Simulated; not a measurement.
Program: an electronic-structure code.

Input file:

```yaml
crystal:
  lattice:
    - [0.0, 4.1988, 4.1988]
    - [4.1988, 0.0, 4.1988]
    - [4.1988, 4.1988, 0.0]
  atoms:
    - { symbol: Mg, position: [0.01660336, -0.007731, -0.00435851] }
    - { symbol: O, position: [0.29307412, 0.26355584, 0.22172331] }
    - { symbol: Mg, position: [-0.14671097, 0.04899079, 0.54886897] }
    - { symbol: O, position: [0.26622233, 0.24465048, 0.74458031] }
    - { symbol: Mg, position: [0.01667568, 0.49572334, -0.00439851] }
    - { symbol: O, position: [0.29311406, 0.7217653, 0.22167889] }
    - { symbol: Mg, position: [0.01666188, 0.4957538, 0.49210838] }
    - { symbol: O, position: [0.29306426, 0.72181399, 0.76346964] }
    - { symbol: Mg, position: [0.51811612, 0.00330609, -0.02458128] }
    - { symbol: O, position: [0.74515868, 0.26072572, 0.23355136] }
    - { symbol: Mg, position: [0.51808837, 0.00329585, 0.50322352] }
    - { symbol: O, position: [0.74522363, 0.26068677, 0.76059867] }
    - { symbol: Mg, position: [0.52302201, 0.49239237, -0.00769802] }
    - { symbol: O, position: [0.73713714, 0.75443088, 0.25429771] }
    - { symbol: Mg, position: [0.51811798, 0.47549937, 0.50322953] }
    - { symbol: O, position: [0.74515918, 0.73364603, 0.7606335] }
    - { symbol: Mg, position: [0.27156597, 0.90953368, 0.40943654] }
basis:
  ecutwfc: 420.0
kpoints:
  mp_grid: { grid: [2, 2, 2] }
hamiltonian:
  xc: pbe
  dispersion: d3bj
  pseudopotentials: { kind: paw, paw: { folder: soft_1 } }
scf:
  occupations: { method: fermi_dirac, width: 0.05 }
  lower_state_search: "off"
  max_iter: 51
neb:
  images: 4
  f_tol: 0.05
  max_iterations: 8
  order_check: false
  climbing: false
  final_atoms:
    - { symbol: Mg, position: [-0.01696933, 0.00428763, 0.00400096] }
    - { symbol: O, position: [0.25554269, 0.23905995, 0.23885681] }
    - { symbol: Mg, position: [-0.01696049, 0.00432075, 0.50786633] }
    - { symbol: O, position: [0.25553346, 0.2390586, 0.76571718] }
    - { symbol: Mg, position: [-0.01695613, 0.50811906, 0.00403816] }
    - { symbol: O, position: [0.25549715, 0.7659347, 0.23886902] }
    - { symbol: Mg, position: [0.14954803, 0.44998436, 0.44980582] }
    - { symbol: O, position: [0.26203344, 0.74587519, 0.74563984] }
    - { symbol: Mg, position: [0.47679336, 0.00759464, 0.00739051] }
    - { symbol: O, position: [0.73324484, 0.25548287, 0.25523586] }
    - { symbol: Mg, position: [0.48226794, 0.02314732, 0.49688308] }
    - { symbol: O, position: [0.70623806, 0.23679368, 0.77809117] }
    - { symbol: Mg, position: [0.48222268, 0.49712913, 0.0229269] }
    - { symbol: O, position: [0.70634241, 0.77831654, 0.23650856] }
    - { symbol: Mg, position: [0.48218789, 0.49715042, 0.49693095] }
    - { symbol: O, position: [0.70640289, 0.77828483, 0.77800612] }
    - { symbol: Mg, position: [0.7317916, 0.5892708, 0.58906259] }
  n_images: 5
```

Launched with:

```bash
$ dft run input.yaml --threads 1 --pin off --max-ram 3072MiB --backend cpu --events-out ev --progress --plain --runs-dir out
```

Problem. What does the program answer?

Solution. The program refused the input.

```
Error: YAML parse error: error: line 60 column 3: unknown field `n_images`, expected one of images, spring, climbing, order_check, relax_end_points, f_tol, exx_force_gate, max_iterations, max_displacement, density_extrapolation, optimiser, initial_path, freeze_fraction, magnetization_jump, magnetization_bend, levels_near_fermi, parallel_images, constraints, final_atoms
  --> <input>:60:3
   |
58 |     - { symbol: O, position: [0.70640289, 0.77828483, 0.77800612] }
59 |     - { symbol: Mg, position: [0.7317916, 0.5892708, 0.58906259] }
60 |   n_images: 5
   |   ^ unknown field `n_images`, expected one of images, spring, climbing, order_check, relax_end_points, f_tol, exx_force_gate, max_iterations, max_displacement, density_extrapolation, optimiser, initial_path, freeze_fraction, magnetization_jump, magnetization_bend, levels_near_fermi, parallel_images, constraints, final_atoms
61 | checkpoint: { write: ck, compress: false, write_wavefunctions: fals…
```

The PBE-D3(BJ) path search behind this (17 atoms in its input) lasted 0.02 s of wall time on one thread of Arm Neoverse V2. The host was shared with other jobs. The program was a development build.
